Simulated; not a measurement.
**Nudged elastic band run: Si8NO14, charge +1**

input.yaml

```yaml
crystal:
  lattice:
    - [7.16, 0.0, 0.0]
    - [0.0, 7.16, 0.0]
    - [0.0, 0.0, 7.16]
  atoms:
    - { symbol: Si, position: [0.25761716, 0.27673099, 0.25786229] }
    - { symbol: Si, position: [0.24033355, 0.68882027, 0.74937538] }
    - { symbol: Si, position: [0.77622845, 0.16949295, 0.69677686] }
    - { symbol: Si, position: [0.75905041, 0.80538212, 0.24495265] }
    - { symbol: Si, position: [1.05432477, 1.00353737, 1.00748144] }
    - { symbol: Si, position: [0.45511221, -0.01239811, 0.50784766] }
    - { symbol: Si, position: [0.50261994, 0.55920264, 0.04735923] }
    - { symbol: Si, position: [-0.03982498, 0.49884922, 0.48041266] }
    - { symbol: O, position: [0.21189684, 0.1520219, 0.0735894] }
    - { symbol: O, position: [0.34426237, 0.80645093, 0.58488439] }
    - { symbol: O, position: [0.83819612, 0.67509782, 0.41708516] }
    - { symbol: "N", position: [0.6788042, 0.69452207, 0.05757747] }
    - { symbol: O, position: [0.81348983, 0.33221984, 0.55510317] }
    - { symbol: O, position: [0.15115991, 0.82808498, 0.90453192] }
    - { symbol: O, position: [0.31109823, 0.14908404, 0.43905436] }
    - { symbol: O, position: [0.08503794, 0.55232162, 0.65988046] }
    - { symbol: O, position: [0.60267147, 0.94237505, 0.34509471] }
    - { symbol: O, position: [0.92273851, 0.11288955, 0.84779359] }
    - { symbol: O, position: [0.43596078, 0.41166184, 0.20340945] }
    - { symbol: O, position: [0.57941059, 0.07094572, 0.68964363] }
    - { symbol: O, position: [0.38167556, 0.54484146, 0.85863301] }
    - { symbol: O, position: [0.93085994, 0.94748819, 0.18652163] }
    - { symbol: O, position: [0.08046912, 0.40890876, 0.31099997] }
total_charge: 1
basis:
  ecutwfc: 420.0
kpoints:
  mp_grid: { grid: [2, 2, 2] }
hamiltonian:
  xc: pbe
  pseudopotentials: { kind: paw, paw: { folder: soft_1 } }
scf:
  occupations: { method: gaussian, width: 0.05 }
  lower_state_search: "off"
neb:
  images: 7
  f_tol: 0.05
  initial_path: idpp
  max_iterations: 46
  spring: 10.0
  final_atoms:
    - { symbol: Si, position: [0.26045653, 0.28494284, 0.26320847] }
    - { symbol: Si, position: [0.24498675, 0.7388228, 0.81385532] }
    - { symbol: Si, position: [0.76777415, 0.20443505, 0.68067062] }
    - { symbol: Si, position: [0.7539773, 0.86539755, 0.34462984] }
    - { symbol: Si, position: [1.00108219, 1.031961, 1.01586225] }
    - { symbol: Si, position: [0.45085912, -0.03575018, 0.49048967] }
    - { symbol: Si, position: [0.48346557, 0.40058053, -0.06092911] }
    - { symbol: Si, position: [0.00974797, 0.52952826, 0.50715249] }
    - { symbol: O, position: [0.11325917, 0.20690267, 0.10839138] }
    - { symbol: O, position: [0.36600444, 0.87214493, 0.67436462] }
    - { symbol: O, position: [0.88259174, 0.69897693, 0.41875519] }
    - { symbol: "N", position: [0.57540718, 0.28733673, -0.22756836] }
    - { symbol: O, position: [0.88512244, 0.34420787, 0.5453956] }
    - { symbol: O, position: [0.14185508, 0.85883229, 0.97533371] }
    - { symbol: O, position: [0.31400541, 0.12615552, 0.4184421] }
    - { symbol: O, position: [0.09699924, 0.61050008, 0.70025581] }
    - { symbol: O, position: [0.52918048, 0.81822395, 0.32940594] }
    - { symbol: O, position: [0.91095411, 0.09343591, 0.81755784] }
    - { symbol: O, position: [0.45616499, 0.33007745, 0.15094045] }
    - { symbol: O, position: [0.68791321, 0.03062955, 0.52294492] }
    - { symbol: O, position: [0.39305282, 0.60298013, 0.92068836] }
    - { symbol: O, position: [0.83953245, 0.96898143, 0.16624815] }
    - { symbol: O, position: [0.17560765, 0.47069669, 0.36190475] }
  order_check: true
```

Launched with:

```bash
$ dft run input.yaml --threads 2 --pin off --max-ram 5120MiB --backend cpu --events-out ev --progress --plain --runs-dir out
```

Output, in part (warnings, iteration lines):

```
NEB end point (image 0): max|allowed force component| = 1.600e-2 eV/Å (the criterion of neb.relax_end_points is 1.000e-2)
NEB end point (image 8): max|allowed force component| = 1.651e-2 eV/Å (the criterion of neb.relax_end_points is 1.000e-2)
NEB iter   1: max|band force component| = 5.582e0 eV/Å  barrier→ = 6.2961 eV  barrier← = 7.1261 eV  Δτ_max = 0.2000 Å  (105 SCF iters)
NEB iter   2: max|band force component| = 4.186e0 eV/Å  barrier→ = 4.5164 eV  barrier← = 5.3464 eV  Δτ_max = 0.2000 Å  (70 SCF iters)
NEB iter   3: max|band force component| = 6.336e0 eV/Å  barrier→ = 3.8603 eV  barrier← = 4.6903 eV  Δτ_max = 0.1003 Å  (68 SCF iters)
NEB iter   4: max|band force component| = 1.757e0 eV/Å  barrier→ = 3.6580 eV  barrier← = 4.4880 eV  Δτ_max = 0.1022 Å  (67 SCF iters)
NEB iter   5: max|band force component| = 2.117e0 eV/Å  barrier→ = 3.4923 eV  barrier← = 4.3223 eV  Δτ_max = 0.0508 Å  (59 SCF iters)
NEB iter   6: max|band force component| = 9.470e-1 eV/Å  barrier→ = 3.3615 eV  barrier← = 4.1915 eV  Δτ_max = 0.1003 Å  (59 SCF iters)
NEB iter   7: max|band force component| = 7.459e-1 eV/Å  barrier→ = 3.3312 eV  barrier← = 4.1612 eV  Δτ_max = 0.0997 Å  (60 SCF iters)
NEB iter   8: max|band force component| = 7.984e-1 eV/Å  barrier→ = 3.2307 eV  barrier← = 4.0607 eV  Δτ_max = 0.0513 Å  (58 SCF iters)
[... lines left out ...]
NEB iter  46: max|band force component| = 1.168e-1 eV/Å  barrier→ = 1.1457 eV  barrier← = 1.9757 eV  CI = image 3  Δτ_max = 0.0438 Å  (49 SCF iters)
Error: NEB band did not converge after 46 iterations: max|band force component| = 1.17e-1 eV/Å (threshold 5.0e-2); raise `neb.max_iterations` in a new run, which can start from the last band evaluated (`neb.initial_path`, with `crystal.atoms` and `neb.final_atoms` set to its first and last images), …
```

It did not converge within its limit. The band didn't meet its force threshold, so its energies are provisional: the largest band force was still 0.12 eV/Å, and over the last iterations the top stayed at 1.15 eV. Neighbouring images lie up to 2.8 Å apart, so the band is torn or far too coarse. Limits of this set-up: no spin, though dangling bonds at a vacancy may carry it, a small cell, in which the defect meets its images, charged cell in a uniform background, uncorrected.

Final band (atoms are numbered from 1 in the order of the input):

| image | path coordinate (Å) | energy (eV) | Si4–N12 (Å) | Si3–N12 (Å) | Si4–Si6 (Å) |
| --- | --- | --- | --- | --- | --- |
| 0 | 0.00 | 0.00 | 1.66 | 4.33 | 3.16 |
| 1 | 2.82 | 0.10 | 1.66 | 4.19 | 3.18 |
| 2 | 5.65 | 0.07 | 1.65 | 3.92 | 3.23 |
| 3 | 8.47 | 1.15 | 2.09 | 2.09 | 3.43 |
| 4 | 10.39 | 0.07 | 3.86 | 1.65 | 3.23 |
| 5 | 12.30 | -0.24 | 4.29 | 1.64 | 3.22 |
| 6 | 14.22 | 0.03 | 3.93 | 1.65 | 3.19 |
| 7 | 16.13 | -0.14 | 5.05 | 1.64 | 2.79 |
| 8 | 18.04 | -0.83 | 4.49 | 1.64 | 2.51 |

Time of the run: 28 min on 2 threads of AMD EPYC 7B13 (Zen 3) (shared host), peak memory 1.5 GiB.
